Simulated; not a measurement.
# Fac-[Co(NCS)3(NH3)3]- (C₃H₉CoN₆S₃−): geometry, orbitals and charge

Aim: characterise fac-[Co(NCS)3(NH3)3]- (C₃H₉CoN₆S₃−) as a quartet: its structure, frontier levels and distribution of charge and spin.

Program: an electronic-structure code, Gaussian basis. Level of theory: UKS PBE0-D4/def2-TZVP. These are calculated values, not measurements.

The runs, in order: a search for the lowest solution at PBE0-D4/def2-SVP; a single point at PBE0-D4/def2-TZVP.

2 further runs of the same task are left out: 2 set aside as unsound or not needed.

### Step 1. The structure

The quartet was relaxed beforehand with PBE-D4/def2-SVP.

22 atoms, charge -1, spin multiplicity 4.

Atoms are counted from 1 here; the program's logs count them from 0.

Bond lengths: C1–N5 1.199 Å, C1–S11 1.642 Å, C2–N7 1.200 Å, C2–S12 1.631 Å, C3–N9 1.199 Å, C3–S13 1.640 Å, Co4–N5 2.113 Å, Co4–N6 2.254 Å, Co4–N7 2.009 Å, Co4–N8 2.225 Å, Co4–N9 2.102 Å, Co4–N10 2.248 Å, N6–H14 1.028 Å, N6–H15 1.029 Å, N6–H16 1.035 Å, N8–H17 1.029 Å, N8–H18 1.029 Å, N8–H19 1.031 Å and more. Angles: N5–C1–S11 173.8°, N7–C2–S12 179.4°, N9–C3–S13 174.3°, N5–Co4–N6 169.2°, N5–Co4–N7 103.1°, N5–Co4–N8 82.2°, N5–Co4–N9 102.6°, N5–Co4–N10 83.1°, N6–Co4–N7 84.3°, N6–Co4–N8 89.5°, N6–Co4–N9 83.0°, N6–Co4–N10 89.9°, N7–Co4–N8 171.0°, N7–Co4–N9 103.4°, N7–Co4–N10 84.4°, N8–Co4–N9 82.3°, N8–Co4–N10 89.1°, N9–Co4–N10 168.8° and more.

No spin-orbit coupling is included. The ion is computed in the gas phase, without counter-ions or solvent.

Bonds by kind at the end (by distance):

```
bond  count  shortest (Å)  longest (Å)
Co–N      6         2.009        2.254
 C–N      3         1.199        1.200
 C–S      3         1.631        1.642
 H–N      9         1.028        1.035
```

### Step 2. Searching for the lowest solution, PBE0-D4/def2-SVP

start.molden holds the orbitals of an earlier run on this state, given as this run's starting guess.

Input file in.yaml:

```yaml
crystal:
  periodic: [false, false, false]
  atoms:
    - {symbol: C, position_ang: [-0.546965, -0.704574, 2.929633]}
    - {symbol: C, position_ang: [3.329971, -0.223773, -0.444606]}
    - {symbol: C, position_ang: [-0.777566, 2.879844, -0.741587]}
    - {symbol: Co, position_ang: [0.324104, 0.361512, 0.335644]}
    - {symbol: N, position_ang: [0.150854, 0.132088, 2.429281]}
    - {symbol: N, position_ang: [0.190371, 0.327668, -1.914473]}
    - {symbol: N, position_ang: [2.299984, 0.179823, 0.019761]}
    - {symbol: N, position_ang: [-1.897007, 0.306178, 0.449679]}
    - {symbol: N, position_ang: [-0.024138, 2.417565, 0.069070]}
    - {symbol: N, position_ang: [0.344193, -1.886575, 0.362749]}
    - {symbol: S, position_ang: [-1.538925, -1.904795, 3.449563]}
    - {symbol: S, position_ang: [4.721904, -0.782531, -1.084938]}
    - {symbol: S, position_ang: [-1.831001, 3.359148, -1.903093]}
    - {symbol: H, position_ang: [0.085829, -0.540834, -2.454157]}
    - {symbol: H, position_ang: [1.136220, 0.682422, -2.111689]}
    - {symbol: H, position_ang: [-0.477126, 1.024079, -2.290110]}
    - {symbol: H, position_ang: [-2.433323, 0.572391, -0.387657]}
    - {symbol: H, position_ang: [-2.016291, 1.076863, 1.120347]}
    - {symbol: H, position_ang: [-2.320042, -0.525580, 0.888681]}
    - {symbol: H, position_ang: [1.316692, -2.020314, 0.672434]}
    - {symbol: H, position_ang: [0.229173, -2.445767, -0.491987]}
    - {symbol: H, position_ang: [-0.266932, -2.284859, 1.097444]}
basis:
  gaussian: {orbitals: def2-SVP, initial_orbitals: start.molden}
total_charge: -1
magnetization: {spin_polarized: true, initial_magnetization: 3}
hamiltonian: {xc: pbe0, dispersion: d4}
output: {orbitals: {seedname: orbitals}}
```

Launch:

```sh
> dft run in.yaml --threads 2 --pin off --events-out ev --progress --plain --max-ram 22528MiB --backend cuda --devices 0, --max-vram 18GiB
```

Output:

```text
Functional definition: PBE0
  name "PBE0"
  cite "Adamo & Barone, J. Chem. Phys. 110, 6158 (1999) doi:10.1063/1.478522"
  cite "Perdew, Burke & Ernzerhof, Phys. Rev. Lett. 77, 3865 (1996) doi:10.1103/PhysRevLett.77.3865"
  parent pbe
  parameter a = 0.25
  parameter kappa = 0.804
  parameter beta = 0.06672455060314922
  exchange = (1 - a)*pbe_x(kappa = kappa, mu = beta*pi^2/3) + a*exact_x
  correlation = pbe_c(beta = beta)
2576 factors; integrals over basis functions are off by at most 1.1e-3 eV
mean field evaluation 1: about -81986.9596 eV, gradient 1.9e2 eV
mean field evaluation 2: about -82054.0072 eV, gradient 1.1e2 eV
mean field evaluation 4: about -82204.2534 eV, gradient 5.2e1 eV
mean field evaluation 8: about -82280.1137 eV, gradient 2.6e0 eV
mean field evaluation 16: about -82281.2850 eV, gradient 6.2e0 eV
mean field evaluation 32: about -82231.4647 eV, gradient 1.0e2 eV
mean field evaluation 64: about -82281.3177 eV, gradient 1.6e-1 eV
mean field -82281.38034404 eV, -3023.7849553207 hartree, gradient 3.3e-6 eV, S^2 3.756538; 7 other end points of the search recorded, 0 dependent functions left out
reference -82281.38038737 eV, -3023.7849569130 hartree; 74, 71 occupied and 182, 185 virtual orbitals, 2576 factors
Total energy: -82282.13811465 eV, -3023.8128028769 hartree
```

Run time: 11 s. Hardware: 1 × H100 (card shared with other runs) with 2 threads of AMD EPYC 7R13, shared host; peak host memory 0.96 GiB.

Report: HOMO -2.66 eV, LUMO 2.36 eV (over both spins); ⟨S²⟩ 3.757 (pure: 3.75).

### Step 3. Single point, PBE0-D4/def2-TZVP

Edit in.yaml of step 2 so:

```diff
@@ -26,3 +26,3 @@
 basis:
-  gaussian: {orbitals: def2-SVP, initial_orbitals: start.molden}
+  gaussian: {orbitals: def2-TZVP, fitting: {mean_field: def2-universal-jkfit}, initial_orbitals: start.molden}
 total_charge: -1
@@ -30,2 +30,3 @@
 hamiltonian: {xc: pbe0, dispersion: d4}
+scf: {omitted_lower_state_checks: [starts]}
 output: {orbitals: {seedname: orbitals}}
```

Same command.

Output, shortened:

```text
Functional definition: PBE0
  name "PBE0"
  cite "Adamo & Barone, J. Chem. Phys. 110, 6158 (1999) doi:10.1063/1.478522"
  cite "Perdew, Burke & Ernzerhof, Phys. Rev. Lett. 77, 3865 (1996) doi:10.1103/PhysRevLett.77.3865"
  parent pbe
[...]
1497 factors; integrals over basis functions are off by at most 4.2e-1 eV
[...]
mean field -82311.62457874 eV, -3024.8964104456 hartree, gradient 7.3e-6 eV, S^2 3.758580; 0 other end points of the search recorded, 0 dependent functions left out
reference -82311.62462158 eV, -3024.8964120199 hartree; 74, 71 occupied and 415, 418 virtual orbitals, 1497 factors
Total energy: -82312.38234886 eV, -3024.9242579838 hartree
Checks for a lower state left out: starts
```

Run time: 6.5 s. Hardware: 1 × H100 (card shared with other runs) with 2 threads of AMD EPYC 7R13, shared host; peak host memory 1.1 GiB.

Report: HOMO -3.01 eV, LUMO 1.81 eV (over both spins); ⟨S²⟩ 3.759 (pure: 3.75).

Mulliken charges, from this run's orbitals:

C1 -0.03; C2 0.01; C3 -0.03; Co4 0.56; N5 -0.21; N6 -0.67; N7 -0.18; N8 -0.65; N9 -0.21; N10 -0.66; S11 -0.42; S12 -0.41; S13 -0.42; H14 0.23; H15 0.29; H16 0.25; H17 0.25; H18 0.29; H19 0.25; H20 0.29; H21 0.23; H22 0.25

Mulliken spin populations:

C1 0.03; C2 0.01; C3 0.03; Co4 2.76; N5 0.00; N6 0.03; N7 0.02; N8 0.03; N9 0.00; N10 0.03; S11 0.02; S12 0.01; S13 0.02; H14 0.00; H15 0.00; H16 0.00; H17 0.00; H18 0.00; H19 0.00; H20 0.00; H21 0.00; H22 0.00

Largest Mayer bond orders: C1–N5 2.40; C3–N9 2.39; C2–N7 2.30; C2–S12 1.83; C3–S13 1.72; C1–S11 1.71; N6–H14 0.93; N10–H21 0.93; N8–H18 0.92; N8–H17 0.92.

### Step 4. What came out

```
                                         quantity                                             value
                                      point group                                                C1
                     near neighbours of the metal  N 2.11, N 2.25, N 2.01, N 2.22, N 2.10, N 2.25 Å
HOMO, LUMO at PBE0-D4/def2-TZVP (over both spins)                                    -3.01, 1.81 eV
                                             ⟨S²⟩                                             3.759
charge on the metal (Mulliken, PBE0-D4/def2-TZVP)                                           +0.56 e
                     spin on the metal (Mulliken)                                              2.76
```

In words: The metal has 6 near neighbours by the distance rule, from 2.01 to 2.25 Å. Of 3 unpaired electrons, 2.76 sit on the metal by Mulliken's count. No usable vibrations, so a minimum isn't proven. Whether this spin is the lowest isn't tested here. The point group is read from a loosely relaxed geometry; soft torsions can leave it below the true symmetry.
